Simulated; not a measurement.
Program: an electronic-structure code.

input.yaml

```yaml
accuracy: low
crystal:
  lattice:
    - [5.076344, 0.0, 0.0]
    - [-2.089841, 6.976985, 0.0]
    - [-0.372913, -0.362332, 8.594614]
  atoms:
    - { symbol: Na, position: [0.37325173, 1.006229, 0.0438179] }
    - { symbol: Mo, position: [0.50174543, 0.00472802, 0.50384719] }
    - { symbol: Mo, position: [0.03144891, 0.49774159, 1.00610728] }
    - { symbol: P, position: [0.50231138, 0.35677162, 0.23153109] }
    - { symbol: P, position: [0.53217906, 0.63020486, 0.76732679] }
    - { symbol: P, position: [0.87320452, 0.76636193, 0.26874027] }
    - { symbol: P, position: [0.12804611, 0.24030181, 0.71324388] }
    - { symbol: O, position: [0.70777125, 0.90707222, 0.29573738] }
    - { symbol: O, position: [0.29009766, 0.09621068, 0.6822886] }
    - { symbol: O, position: [0.86914074, 0.18686041, 0.60647996] }
    - { symbol: O, position: [0.12888724, 0.83007063, 0.39413611] }
    - { symbol: O, position: [0.24491256, 0.42994237, 0.17706346] }
    - { symbol: O, position: [0.75660267, 0.54002208, 0.82996399] }
    - { symbol: O, position: [0.08404075, 0.25234784, 0.89166756] }
    - { symbol: O, position: [0.96702737, 0.75352907, 0.10224203] }
    - { symbol: O, position: [0.28722852, 0.45494085, 0.68099067] }
    - { symbol: O, position: [0.71734237, 0.55274375, 0.31823815] }
    - { symbol: O, position: [0.61935714, 0.29682309, 0.0790366] }
    - { symbol: O, position: [0.34381982, 0.67672889, 0.88723529] }
    - { symbol: O, position: [0.62787151, 0.79724194, 0.66318927] }
    - { symbol: O, position: [0.40604898, 0.20468749, 0.34774074] }
basis:
  ecutwfc: 420.0
kpoints:
  mp_grid: { grid: [2, 2, 1] }
hamiltonian:
  xc: pbe
scf:
  occupations: { method: fermi_dirac, width: 0.05 }
  lower_state_search: "off"
  max_iter: 3
md:
  timestep: 1.5
  n_steps: 25
  ensemble: nve
  temperature: 650.0
  initial_velocities: maxwell_boltzmann
  seed: 959620
```

Command:

```bash
$ dft run input.yaml --threads 1 --pin off --max-ram 3072MiB --backend cpu --events-out ev --progress --plain --runs-dir out
```

What does the program answer?

No converged result was reached.

```
[...]
Error: did not converge after 3 iterations: dr2 = 3.05e-1 (threshold 2.10e-8), under the density mixer `msr1`, which `scf.mixing.algorithm: auto` chose by the deck's other keys (type `scf.mixing.algorithm: msr1` to keep it); raise `scf.max_iter`, which need not help a stalled SCF, or adjust the mixing (`scf.mixing`) or, under a smearing, its width (`scf.occupations.width`, in either direction: another width is another result); this run sums exchange and correlation on more points than the dense …
```

Time and hardware: the run behind this (21 atoms in its input, 3 SCF iterations) lasted 1.4 s of wall time on one thread of AMD EPYC 9B45 (Zen 5), with a peak memory of 0.6 GiB. The host was shared, so the time is rough. The program was a development build.
